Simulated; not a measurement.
# C3N4: one candidate of a structure search, part 4 of 4

Where does this trial cell of C3N4 go when cell and atoms are let free?

unnamed code; DFT PBE, scalar-relativistic, plane waves, PAW. Earlier steps stand in the parts before.

## Step 5: Changing settings: pseudopotentials.kind paw, pseudopotentials.source jth

input.yaml

```yaml
crystal:
  lattice:
    - [4.7820944856, 0.0, 0.0]
    - [-2.3910472428, 4.1414153078, 0.0]
    - [0.0, 0.0, 23.8]
  atoms:
    - { symbol: C, position: [0.1567333754, 0.3134667508, 0.2941176471] }
    - { symbol: C, position: [0.6865332492, 0.8432666246, 0.2941176471] }
    - { symbol: C, position: [0.1567333754, 0.8432666246, 0.2941176471] }
    - { symbol: "N", position: [0.3263338282, 0.1631669141, 0.2941176471] }
    - { symbol: "N", position: [0.3333333333, 0.6666666667, 0.2941176471] }
    - { symbol: "N", position: [0.8368330859, 0.1631669141, 0.2941176471] }
    - { symbol: "N", position: [0.8368330859, 0.6736661718, 0.2941176471] }
  periodic: [true, true, false]
basis:
  ecutwfc: 420
kpoints:
  mp_grid: { grid: [6, 6, 1] }
hamiltonian:
  xc: pbe
  pseudopotentials: { kind: paw, source: jth }
scf:
  occupations: { method: gaussian, width: 0.02 }
output:
  forces: true
  eigenvalues: true
  stress: true
relax:
  adjacent_minimum: "off"
  f_tol: 0.01
  max_steps: 80
  cell: { stress_2d_tol: 0.02 }
```

Launch:

```sh
$ dft run input.yaml --threads 1 --pin off --max-ram 2048MiB --backend cpu --events-out ev --progress --plain --runs-dir out
```

Log:

```text
Warning: basis.ecutwfc = 420 eV is below the records' recommended 1320 eV, and the density's cutoff is lower with it unless basis.ecutrho_ratio is high enough to keep the records' density cutoff: compare with a run at a higher cutoff
Warning: <dir> the checks of this C dataset prove no rule for summing its radial tables, as where they were carried onto another mesh than they were made on, and Gregory's rule is taken, under which a leading mesh point left out moves its sums only by what lay on the interval it spanned. That does not make them correct, and they differ from Quantum ESPRESSO's on this file; a re-export a fraction of a mesh step off can move them. hamiltonian.pseudopotentials.radial_quadrature: simpson_from_first_knot sums it by `pw.x`'s rule; on a PAW file no value gives `pw.x`'s numbers. What more to know: hamiltonian.pseudopotentials.radial_quadrature, in the input reference
Warning: <dir> the checks of this N dataset prove no rule for summing its radial tables, as where they were carried onto another mesh than they were made on, and Gregory's rule is taken, under which a leading mesh point left out moves its sums only by what lay on the interval it spanned. That does not make them correct, and they differ from Quantum ESPRESSO's on this file; a re-export a fraction of a mesh step off can move them. hamiltonian.pseudopotentials.radial_quadrature: simpson_from_first_knot sums it by `pw.x`'s rule; on a PAW file no value gives `pw.x`'s numbers. What more to know: hamiltonian.pseudopotentials.radial_quadrature, in the input reference
Warning: RAYON_NUM_THREADS=1 ignored (pool sized by the plan → 1); use --threads N
Engine: dft, aarch64-unknown-linux-gnu
Pseudopotentials: kind: paw
Pseudopotential: C, paw, valence charge 4, recommended cutoff 780 eV (normal), C.paw
Pseudopotential: N, paw, valence charge 5, recommended cutoff 1320 eV (normal), N.paw
Functional definition: PBE
  parameter kappa = 0.804
  parameter beta = 0.06672455060314922
  exchange = pbe_x(kappa = kappa, mu = beta*pi^2/3)
  correlation = pbe_c(beta = beta)
Crystal: 7 atoms, lattice volume = 471.350 Å³
Basis set: ecut = 420 eV, 9049 PW (Γ), exchange–correlation on 96×96×450 points (8 copies of the dense FFT grid, shifted against one another)
Bands: 23, of which v1, the nominal top of the filled ones, is band 16 counted from 1 (15 counted from 0)
Symmetry: 12 space group operations
Space group: P-6m2 (ITA 187), of the structure as read, at distance tolerance 7.8e-5 Å
k-points: 7 of 36 (time reversal used)
Non-local potential: C, projectors of the file, l = 0: 2, l = 1: 2
Non-local potential: N, projectors of the file, l = 0: 2, l = 1: 2
PAW form: soft (Blöchl's): semilocal exchange-correlation on the pseudo side does not see the compensation charge
PAW one-centre angular grid: C, 110 points (default); XC on 81 of its mesh's 739 points in the sphere
PAW one-centre angular grid: N, 110 points (default); XC on 64 Gauss nodes
Initial density: superposition of atomic densities (neutral atoms: chi_scale 0, normalization atom)
Initial wavefunctions: pseudopotential atomic-orbital guess
Functional: x = pbe(κ = 0.804, μ = 0.2195149727645171), c = pbe(β = 0.06672455060314922)
SCF iter   1: F=—  HF=-2287.681894 eV  |F-HF|=—  |Δ(HF+E_count)|=         —  Δρ=5.35e-2  dr2=1.17e1  ethr=3.10e-3  ⟨swp⟩=22.6  Hψ=2221  notcnv=0  defer=1
preconditioner: auto → Resta (q_TF=auto, 1.743 Å⁻¹)  ε∞=1.3  [insulator: Δε(μ)=3.675 eV  Ē_g=16.511 eV  σ=0.020 eV  W_gap=1.00  n_scr=54 (ndim 8)  ℏωp=9.7 eV  f_vac=0.814  D(μ)=0.00/eV (n_scr^D=0)  ε∞_Penn≈1.3  vacuum switching on, ρ_ref=2.0e-2 e/Å³]
SCF iter   2: F=—  HF=-2284.529599 eV  |F-HF|=—  |Δ(HF+E_count)|=    3.15e0  Δρ=2.86e-2  dr2=2.39e0  ethr=3.10e-3  ⟨swp⟩=4.9  Hψ=538  notcnv=0  defer=15
SCF iter   3: F=—  HF=-2284.000372 eV  |F-HF|=—  |Δ(HF+E_count)|=   5.29e-1  Δρ=1.11e-2  dr2=4.27e-1  ethr=3.10e-3  ⟨swp⟩=2.7  Hψ=372  notcnv=0  defer=20
SCF iter   4: F=—  HF=-2283.922271 eV  |F-HF|=—  |Δ(HF+E_count)|=   7.81e-2  Δρ=5.46e-3  dr2=9.42e-2  ethr=1.34e-3  ⟨swp⟩=2.7  Hψ=318  notcnv=0  defer=20
SCF iter   5: F=—  HF=-2283.902763 eV  |F-HF|=—  |Δ(HF+E_count)|=   1.95e-2  Δρ=1.47e-3  dr2=3.99e-3  ethr=2.94e-4  ⟨swp⟩=2.9  Hψ=310  notcnv=0  defer=20
SCF iter   6: F=—  HF=-2283.902905 eV  |F-HF|=—  |Δ(HF+E_count)|=   1.42e-4  Δρ=3.30e-4  dr2=3.56e-4  ethr=1.25e-5  ⟨swp⟩=4.0  Hψ=315  notcnv=0  defer=20
SCF iter   7: F=—  HF=-2283.902928 eV  |F-HF|=—  |Δ(HF+E_count)|=   2.30e-5  Δρ=6.76e-5  dr2=1.53e-5  ethr=1.11e-6  ⟨swp⟩=3.0  Hψ=329  notcnv=0  defer=20
SCF iter   8: F=—  HF=-2283.905804 eV  |F-HF|=—  |Δ(HF+E_count)|=   2.88e-3  Δρ=1.84e-5  dr2=1.14e-6  ethr=4.79e-8  ⟨swp⟩=2.6  Hψ=295  notcnv=0  defer=20
iter 9 did not close the SCF: its close was put off until two iterations running show no level that it waits for move by more than its bar (scf_convergence_deferred on its scf_iter line)
SCF iter   9: F=-2283.905804 eV  HF=-2283.905804 eV  |F-HF|=1.22e-8  |Δ(HF+E_count)|=   2.26e-7  Δρ=2.40e-6  dr2=1.86e-8  ethr=3.13e-10  ⟨swp⟩=23.6  Hψ=1947  notcnv=0
iter 10 did not close the SCF: its close was put off until two iterations running show no level that it waits for move by more than its bar (scf_convergence_deferred on its scf_iter line)
SCF iter  10: F=-2283.905804 eV  HF=-2283.905804 eV  |F-HF|=4.09e-12  |Δ(HF+E_count)|=   3.73e-9  Δρ=3.01e-7  dr2=2.55e-10  ethr=5.82e-11  ⟨swp⟩=3.0  Hψ=601  notcnv=0
SCF iter  11: F=-2283.905804 eV  HF=-2283.905804 eV  |F-HF|=2.27e-12  |Δ(HF+E_count)|=  9.28e-11  Δρ=7.43e-8  dr2=1.30e-11  ethr=1.00e-12  ⟨swp⟩=2.0  Hψ=571  notcnv=0
SCF 1 converged in 11 iterations: F = -2283.905804 eV  dr2 = 1.30e-11
relax step   1: F+E_penalty+E_count = -2283.90580392 eV  Δ(F+E_penalty+E_count) = +0.000e0 eV  max|allowed force component| = 4.152e-2 eV/Å  Δτ_max = 0.0000 Å  P = -0.145 N/m  Ω = 471.350 Å³  fix = [c, alpha, beta]  reactions: c -0.000 N/m  (11 SCF iters, dr2 threshold 1.00e-7 eV, accepted)
Crystal: 7 atoms, lattice volume = 470.867 Å³
Initial density: handed on by an earlier stage of this run
Initial wavefunctions: those handed on with the density
iter 1 solved again at ethr=1.28e-7 eV; its pass at ethr=3.10e-3 eV (dr2=4.08e-5 eV) is discarded
SCF iter   1: F=—  HF=-2283.912507 eV  |F-HF|=—  |Δ(HF+E_count)|=         —  Δρ=1.37e-4  dr2=4.43e-5  ethr=1.28e-7  ⟨swp⟩=3.6  Hψ=958  notcnv=0
preconditioner: auto → Resta (q_TF=auto, 1.743 Å⁻¹)  ε∞=1.4  [insulator: Δε(μ)=1.591 eV  Ē_g=14.670 eV  σ=0.020 eV  W_gap=1.00  n_scr=54 (ndim 8)  ℏωp=9.7 eV  f_vac=0.832  D(μ)=0.00/eV (n_scr^D=0)  ε∞_Penn≈1.4  vacuum switching on, ρ_ref=1.6e-2 e/Å³]
SCF iter   2: F=—  HF=-2283.915400 eV  |F-HF|=—  |Δ(HF+E_count)|=   2.89e-3  Δρ=6.26e-5  dr2=7.38e-6  ethr=1.28e-7  ⟨swp⟩=2.7  Hψ=307  notcnv=0
SCF iter   3: F=—  HF=-2283.915399 eV  |F-HF|=—  |Δ(HF+E_count)|=   5.02e-7  Δρ=2.98e-5  dr2=2.97e-6  ethr=2.31e-8  ⟨swp⟩=2.3  Hψ=282  notcnv=0
SCF iter   4: F=—  HF=-2283.915398 eV  |F-HF|=—  |Δ(HF+E_count)|=   5.80e-7  Δρ=6.66e-6  dr2=1.11e-7  ethr=9.27e-9  ⟨swp⟩=2.7  Hψ=314  notcnv=0
SCF iter   5: F=-2283.915398 eV  HF=-2283.915399 eV  |F-HF|=2.08e-8  |Δ(HF+E_count)|=   1.51e-8  Δρ=3.10e-6  dr2=3.21e-8  ethr=3.37e-10  ⟨swp⟩=12.7  Hψ=1083  notcnv=0
SCF 2 converged in 5 iterations: F = -2283.915398 eV  dr2 = 3.21e-8
relax step   2: F+E_penalty+E_count = -2283.91539849 eV  Δ(F+E_penalty+E_count) = -9.595e-3 eV  max|allowed force component| = 2.381e-2 eV/Å  Δτ_max = 0.0010 Å  P = -0.017 N/m  Ω = 470.867 Å³  energy of the carried Pulay correction = +9.361e-3 eV  fix = [c, alpha, beta]  reactions: c -0.000 N/m  (5 SCF iters, dr2 threshold 1.08e-7 eV, accepted)
Crystal: 7 atoms, lattice volume = 470.731 Å³
iter 1 solved again at ethr=2.15e-8 eV; its pass at ethr=3.10e-3 eV (dr2=6.89e-6 eV) is discarded
SCF iter   1: F=—  HF=-2283.915175 eV  |F-HF|=—  |Δ(HF+E_count)|=         —  Δρ=6.50e-5  dr2=8.59e-6  ethr=2.15e-8  ⟨swp⟩=3.6  Hψ=947  notcnv=0
preconditioner: auto → Resta (q_TF=auto, 1.743 Å⁻¹)  ε∞=1.4  [insulator: Δε(μ)=1.585 eV  Ē_g=14.668 eV  σ=0.020 eV  W_gap=1.00  n_scr=54 (ndim 8)  ℏωp=9.7 eV  f_vac=0.832  D(μ)=0.00/eV (n_scr^D=0)  ε∞_Penn≈1.4  vacuum switching on, ρ_ref=1.6e-2 e/Å³]
SCF iter   2: F=—  HF=-2283.918066 eV  |F-HF|=—  |Δ(HF+E_count)|=   2.89e-3  Δρ=2.85e-5  dr2=1.33e-6  ethr=2.15e-8  ⟨swp⟩=2.0  Hψ=273  notcnv=0
SCF iter   3: F=—  HF=-2283.918066 eV  |F-HF|=—  |Δ(HF+E_count)|=   7.21e-8  Δρ=1.09e-5  dr2=3.49e-7  ethr=4.15e-9  ⟨swp⟩=3.4  Hψ=337  notcnv=0
SCF iter   4: F=—  HF=-2283.918066 eV  |F-HF|=—  |Δ(HF+E_count)|=   3.28e-8  Δρ=3.43e-6  dr2=4.73e-8  ethr=1.09e-9  ⟨swp⟩=2.1  Hψ=273  notcnv=0
SCF iter   5: F=-2283.918066 eV  HF=-2283.918066 eV  |F-HF|=3.32e-10  |Δ(HF+E_count)|=   5.76e-9  Δρ=7.59e-7  dr2=1.01e-9  ethr=1.11e-10  ⟨swp⟩=11.9  Hψ=1017  notcnv=0
SCF 3 converged in 5 iterations: F = -2283.918066 eV  dr2 = 1.01e-9
relax step   3: F+E_penalty+E_count = -2283.91806614 eV  Δ(F+E_penalty+E_count) = -2.668e-3 eV  max|allowed force component| = 2.808e-3 eV/Å  Δτ_max = 0.0004 Å  P = -0.001 N/m  Ω = 470.731 Å³  energy of the carried Pulay correction = +1.200e-2 eV  fix = [c, alpha, beta]  reactions: c -0.000 N/m  (5 SCF iters, dr2 threshold 3.54e-8 eV, accepted)
Initial wavefunctions: pseudopotential atomic-orbital guess (no wavefunctions were taken with the density)
iter 1 solved again at ethr=2.34e-7 eV; its pass at ethr=3.10e-3 eV (dr2=7.49e-5 eV) is discarded
SCF iter   1: F=—  HF=-2283.905588 eV  |F-HF|=—  |Δ(HF+E_count)|=         —  Δρ=3.24e-5  dr2=1.61e-6  ethr=2.34e-7  ⟨swp⟩=6.1  Hψ=3147  notcnv=0
preconditioner: auto → Resta (q_TF=auto, 1.743 Å⁻¹)  ε∞=1.4  [insulator: Δε(μ)=1.584 eV  Ē_g=14.668 eV  σ=0.020 eV  W_gap=1.00  n_scr=54 (ndim 8)  ℏωp=9.7 eV  f_vac=0.832  D(μ)=0.00/eV (n_scr^D=0)  ε∞_Penn≈1.4  vacuum switching on, ρ_ref=1.6e-2 e/Å³]
SCF iter   2: F=—  HF=-2283.908425 eV  |F-HF|=—  |Δ(HF+E_count)|=   2.84e-3  Δρ=1.44e-5  dr2=4.12e-7  ethr=5.02e-9  ⟨swp⟩=3.4  Hψ=397  notcnv=0
SCF iter   3: F=—  HF=-2283.908425 eV  |F-HF|=—  |Δ(HF+E_count)|=   2.91e-9  Δρ=7.56e-6  dr2=4.84e-8  ethr=1.29e-9  ⟨swp⟩=2.1  Hψ=261  notcnv=0
SCF iter   4: F=—  HF=-2283.908425 eV  |F-HF|=—  |Δ(HF+E_count)|=   3.72e-8  Δρ=3.25e-6  dr2=9.15e-9  ethr=1.51e-10  ⟨swp⟩=3.3  Hψ=343  notcnv=0
SCF iter   5: F=—  HF=-2283.908425 eV  |F-HF|=—  |Δ(HF+E_count)|=   9.10e-9  Δρ=6.02e-7  dr2=1.19e-9  ethr=2.86e-11  ⟨swp⟩=2.1  Hψ=285  notcnv=0
SCF iter   6: F=—  HF=-2283.908425 eV  |F-HF|=—  |Δ(HF+E_count)|=  9.64e-11  Δρ=1.48e-7  dr2=2.50e-11  ethr=3.71e-12  ⟨swp⟩=2.4  Hψ=291  notcnv=0
SCF iter   7: F=-2283.908425 eV  HF=-2283.908425 eV  |F-HF|=2.41e-11  |Δ(HF+E_count)|=  5.28e-11  Δρ=3.55e-8  dr2=1.88e-12  ethr=1.00e-12  ⟨swp⟩=14.0  Hψ=1251  notcnv=0
SCF 4 converged in 7 iterations: F = -2283.908425 eV  dr2 = 1.88e-12
relax step   4: F+E_penalty+E_count = -2283.90842465 eV  Δ(F+E_penalty+E_count) = +9.641e-3 eV  max|allowed force component| = 3.201e-3 eV/Å  Δτ_max = 0.0000 Å  P = -0.037 N/m  Ω = 470.731 Å³  fix = [c, alpha, beta]  reactions: c -0.000 N/m  stress off target by 3.75e-2 N/m on what of the cell is left free  SCF on the basis re-selected at this cell (its energy is not comparable with the rows above)  (7 SCF iters)
basis re-selected at this cell: Δ(F+E_penalty+E_count) = +9.641e-3 eV, ΔP = -0.037 N/m vs the last step (what re-selecting the basis moved, of the pressure what is left beyond the Pulay correction that the steps carried, after the strain that the cell walked since its last selection, with what the two solves' SCF thresholds leave and, on support functions, any second-order correction that the steps lacked; it is no measure of the basis error at this ecutwfc). This SCF's stress stands 3.75e-2 N/m from its target on what of the cell is left free (relax.cell.stress_2d_tol is 2.00e-2 N/m) and its largest allowed force component is 3.20e-3 eV/Å (relax.f_tol is 1.00e-2 eV/Å): not within both, so this SCF does not close the relaxation
Crystal: 7 atoms, lattice volume = 470.618 Å³
iter 1 solved again at ethr=7.61e-9 eV; its pass at ethr=3.10e-3 eV (dr2=2.44e-6 eV) is discarded
SCF iter   1: F=—  HF=-2283.907731 eV  |F-HF|=—  |Δ(HF+E_count)|=         —  Δρ=2.64e-5  dr2=2.44e-6  ethr=7.61e-9  ⟨swp⟩=3.7  Hψ=925  notcnv=0
preconditioner: auto → Resta (q_TF=auto, 1.743 Å⁻¹)  ε∞=1.4  [insulator: Δε(μ)=1.584 eV  Ē_g=14.670 eV  σ=0.020 eV  W_gap=1.00  n_scr=54 (ndim 8)  ℏωp=9.7 eV  f_vac=0.832  D(μ)=0.00/eV (n_scr^D=0)  ε∞_Penn≈1.4  vacuum switching on, ρ_ref=1.6e-2 e/Å³]
SCF iter   2: F=—  HF=-2283.910617 eV  |F-HF|=—  |Δ(HF+E_count)|=   2.89e-3  Δρ=1.64e-5  dr2=6.87e-7  ethr=7.61e-9  ⟨swp⟩=2.0  Hψ=273  notcnv=0
SCF iter   3: F=—  HF=-2283.910617 eV  |F-HF|=—  |Δ(HF+E_count)|=   1.27e-7  Δρ=7.20e-6  dr2=2.00e-7  ethr=2.15e-9  ⟨swp⟩=2.6  Hψ=303  notcnv=0
SCF iter   4: F=—  HF=-2283.910617 eV  |F-HF|=—  |Δ(HF+E_count)|=   3.62e-8  Δρ=1.85e-6  dr2=5.45e-9  ethr=6.26e-10  ⟨swp⟩=3.0  Hψ=330  notcnv=0
SCF iter   5: F=-2283.910617 eV  HF=-2283.910617 eV  |F-HF|=2.06e-10  |Δ(HF+E_count)|=   1.29e-9  Δρ=6.25e-7  dr2=9.08e-10  ethr=1.10e-11  ⟨swp⟩=11.3  Hψ=1013  notcnv=0
SCF 5 converged in 5 iterations: F = -2283.910617 eV  dr2 = 9.08e-10
relax step   5: F+E_penalty+E_count = -2283.91061680 eV  Δ(F+E_penalty+E_count) = -2.192e-3 eV  max|allowed force component| = 1.031e-3 eV/Å  Δτ_max = 0.0001 Å  P = -0.003 N/m  Ω = 470.618 Å³  energy of the carried Pulay correction = +2.186e-3 eV  fix = [c, alpha, beta]  reactions: c -0.000 N/m  (5 SCF iters, dr2 threshold 3.51e-9 eV, accepted)
iter 1 solved again at ethr=2.48e-7 eV; its pass at ethr=3.10e-3 eV (dr2=7.95e-5 eV) is discarded
SCF iter   1: F=—  HF=-2283.903489 eV  |F-HF|=—  |Δ(HF+E_count)|=         —  Δρ=1.77e-5  dr2=4.99e-7  ethr=2.48e-7  ⟨swp⟩=6.1  Hψ=3146  notcnv=0
preconditioner: auto → Resta (q_TF=auto, 1.743 Å⁻¹)  ε∞=1.4  [insulator: Δε(μ)=1.583 eV  Ē_g=14.669 eV  σ=0.020 eV  W_gap=1.00  n_scr=54 (ndim 8)  ℏωp=9.7 eV  f_vac=0.832  D(μ)=0.00/eV (n_scr^D=0)  ε∞_Penn≈1.4  vacuum switching on, ρ_ref=1.6e-2 e/Å³]
SCF iter   2: F=—  HF=-2283.906312 eV  |F-HF|=—  |Δ(HF+E_count)|=   2.82e-3  Δρ=1.06e-5  dr2=3.39e-7  ethr=1.56e-9  ⟨swp⟩=4.3  Hψ=444  notcnv=0
SCF iter   3: F=—  HF=-2283.906312 eV  |F-HF|=—  |Δ(HF+E_count)|=   5.40e-8  Δρ=5.19e-6  dr2=2.25e-8  ethr=1.06e-9  ⟨swp⟩=2.6  Hψ=273  notcnv=0
SCF iter   4: F=—  HF=-2283.906312 eV  |F-HF|=—  |Δ(HF+E_count)|=   2.29e-8  Δρ=2.28e-6  dr2=4.01e-9  ethr=7.03e-11  ⟨swp⟩=2.6  Hψ=273  notcnv=0
SCF iter   5: F=—  HF=-2283.906312 eV  |F-HF|=—  |Δ(HF+E_count)|=   6.44e-9  Δρ=1.81e-7  dr2=8.13e-11  ethr=1.25e-11  ⟨swp⟩=2.6  Hψ=289  notcnv=0
SCF iter   6: F=—  HF=-2283.906312 eV  |F-HF|=—  |Δ(HF+E_count)|=  5.55e-11  Δρ=7.98e-8  dr2=1.84e-11  ethr=1.00e-12  ⟨swp⟩=15.4  Hψ=1331  notcnv=0
SCF iter   7: F=-2283.906312 eV  HF=-2283.906312 eV  |F-HF|=1.09e-11  |Δ(HF+E_count)|=  2.27e-12  Δρ=2.73e-8  dr2=1.64e-12  ethr=1.00e-12  ⟨swp⟩=8.0  Hψ=843  notcnv=0
SCF 6 converged in 7 iterations: F = -2283.906312 eV  dr2 = 1.64e-12
relax step   6: F+E_penalty+E_count = -2283.90631206 eV  Δ(F+E_penalty+E_count) = +4.305e-3 eV  max|allowed force component| = 1.281e-3 eV/Å  Δτ_max = 0.0000 Å  P = -0.005 N/m  Ω = 470.618 Å³  fix = [c, alpha, beta]  reactions: c -0.000 N/m  stress off target by 5.10e-3 N/m on what of the cell is left free  SCF on the basis re-selected at this cell (its energy is not comparable with the rows above)  (7 SCF iters)
basis re-selected at this cell: Δ(F+E_penalty+E_count) = +4.305e-3 eV, ΔP = -0.002 N/m vs the last step (what re-selecting the basis moved, of the pressure what is left beyond the Pulay correction that the steps carried, after the strain that the cell walked since its last selection, with what the two solves' SCF thresholds leave and, on support functions, any second-order correction that the steps lacked; it is no measure of the basis error at this ecutwfc). This SCF's stress stands 5.10e-3 N/m from its target on what of the cell is left free (relax.cell.stress_2d_tol is 2.00e-2 N/m) and its largest allowed force component is 1.28e-3 eV/Å (relax.f_tol is 1.00e-2 eV/Å): within both
SCF converged after 7 iterations
Free energy (F): -2283.906312 eV
Harris-Foulkes:  -2283.906312 eV  (|F-HF|=1.09e-11)
Internal energy: -2283.906312 eV  (E = F + TS)
E sigma→0 (E₀):  -2283.906312 eV
Fermi energy:    -3.676512 eV
--- Per-component energies (eV) ---
  E_band       = -457.888691
  E_kinetic    = 925.438525
  E_local      = -26659.998420  (includes V_loc(G=0)·N_el)
  E_nonlocal   = 181.696946
  E_hartree    = 12834.696026
  E_xc         = -468.323763
  E_vxc        = -526.730580  (∫ρ·V_xc dr)
  E_paw        = -718.359339  (= ΣΔE_a)
  E_vpaw       = -47.687221  (= ΣTr[D̂ρ^β])
  E_aug_tail   = 0.000005  (compensation charges beyond the density's cutoff)
  E_ewald      = 11620.943710
  E_smearing   = -0.000000  (= −TS)
  E_closure    = -0.000000  (closes the sum)
  Σ components = -2283.906312   (vs F -2283.906312, Δ=0.00e0)
--- Forces (eV/Å), atoms counted from 1 ---
  atom   1  C      0.00000000     0.00128064    -0.00000000
  atom   2  C     -0.00110907    -0.00064032    -0.00000000
  atom   3  C      0.00110907    -0.00064032    -0.00000000
  atom   4  N      0.00027284     0.00015752     0.00000000
  atom   5  N      0.00000000     0.00000000     0.00000000
  atom   6  N     -0.00027284     0.00015752    -0.00000000
  atom   7  N     -0.00000000    -0.00031505     0.00000000
  max |Σ_I F_I| component: 8.51e-16 eV/Å
--- 2D stress c σ (N/m, compression-positive) ---
       -0.005095       0.000000       0.000000
        0.000000      -0.005095       0.000000
        0.000000       0.000000       0.000000
  P = ½ c Tr σ = -0.0051 N/m
--- Band table (eV; the first three rows and the last of 7) ---
  k-point 0: bands = ["-27.1199", "-22.8600", "-22.6021", "-22.6021", "-18.9481", "-18.9481", "-13.4829", "-12.9081", "-11.3600", "-11.2348", "-11.2348", "-8.1649", "-8.1649", "-7.1746", "-4.4681", "-4.4681", "-2.8849", "-2.8849", "-0.9619 (-0.9623°)", "-0.2754 (-0.2903°?)", "0.3246", "0.5892", "1.3538"]
  k-point 1: bands = ["-26.9898", "-23.6529", "-22.6933", "-22.2204", "-18.6528", "-18.3721", "-13.7053", "-12.7399", "-11.9439", "-11.3941", "-10.8989", "-8.8943", "-8.2311", "-6.9053", "-5.0431", "-4.5860", "-2.7007", "-2.3902", "-0.7181 (-0.7185°)", "-0.0315 (-0.0464°?)", "0.5692", "0.8333", "1.6338"]
  k-point 2: bands = ["-26.6331", "-24.6104", "-22.8515", "-22.0938", "-17.9770", "-16.9794", "-14.3168", "-13.4223", "-12.2783", "-11.6016", "-10.0132", "-9.8907", "-8.3487", "-6.7477", "-6.4150", "-4.8162", "-2.3151", "-1.3228", "-0.0128 (-0.0131°)", "0.6950 (0.6807°?)", "1.2849", "1.5610", "1.8886"]
  k-point 6: bands = ["-26.1223", "-25.3217", "-23.4465", "-21.5636", "-17.1389", "-16.2870", "-14.8451", "-13.3919", "-13.0901", "-11.4768", "-11.0168", "-8.8968", "-8.0077", "-7.9874", "-6.2118", "-5.5904", "-2.5048", "0.0705", "1.6071 (1.6071°)", "1.7727 (1.7726°)", "1.9943 (1.9972°)", "2.3118", "2.6155"]
  ° read free of the cell's end (the report's vacuum.weakly_bound_levels)
  °? not known for the slab's own: over its row's bound_up_to_ev there, or no deeper under its free states than its continued_xc_part_ev in size
--- Relaxed structure (4 steps of the walk, 4 accepted, 2 SCFs on fresh bases) ---
  F+E_penalty+E_count = -2283.90631206 eV   max|allowed force component| = 1.281e-3 eV/Å   (the final SCF, on the basis selected at the relaxed cell)
  cell:  # Å, volume = 470.6176 Å³
    - [4.778375827955868, 0.0, 0.0]
    - [-2.389187913977934, 4.138194855839282, 0.0]
    - [0.0, 0.0, 23.8]
  atoms:
    - { symbol: C, position: [0.15683855682051537, 0.3136771136410306, 0.2941176471] }
    - { symbol: C, position: [0.6863228863589692, 0.8431614431794845, 0.2941176471] }
    - { symbol: C, position: [0.15683855682051534, 0.8431614431794845, 0.2941176471] }
    - { symbol: N, position: [0.3267204643424232, 0.1633602321712115, 0.2941176471] }
    - { symbol: N, position: [0.3333333333333333, 0.6666666666666666, 0.2941176471] }
    - { symbol: N, position: [0.8366397678287882, 0.1633602321712115, 0.2941176471] }
    - { symbol: N, position: [0.8366397678287882, 0.6732795356575768, 0.2941176471] }
```

It took 52 s on 1 thread of Arm Neoverse V2, shared host; peak memory 0.76 GiB.

| run | ending | energy change | gap (eV) | force (eV/Å) | cycles | time |
| --- | --- | --- | --- | --- | --- | --- |
| step 4 | converged | - | 1.64 | 0.00 | - | 15 s |
| variant | converged | not comparable | 1.58 | 0.00 | - | 52 s |

Total energies don't compare across a change of potentials; the gap on the mesh goes from 1.64 to 1.58 eV and the final volume goes from 471.35 to 470.62 Å³. The cutoff is far under what these potentials recommend, so these values carry a basis error that can be large. Cost: 52 s against 15 s.

## Step 6: Results

The summary covers parts 1 to 4.

| quantity | value |
| --- | --- |
| symmetry at the end (tolerance 0.02 Å) | layer group p-6m2 (No. 78) |
| relaxed cell | a = 4.782 Å, b = 4.782 Å, γ = 120.0° |
| area | 2.83 Å²/atom |
| thickness between outermost nuclei | 0.00 Å |
| energy over the elements (uncorrected; H, N, O, F and Cl as molecules) | +0.38 eV/atom |
| gap on the mesh | 1.64 eV |

The layer group p-6m2 (No. 78) is kept, at nearly the size of the first guess. The formation energy is positive, so the separate elements lie lower. No finished test with a distortion of lower symmetry is shown, so the end may be a saddle point.
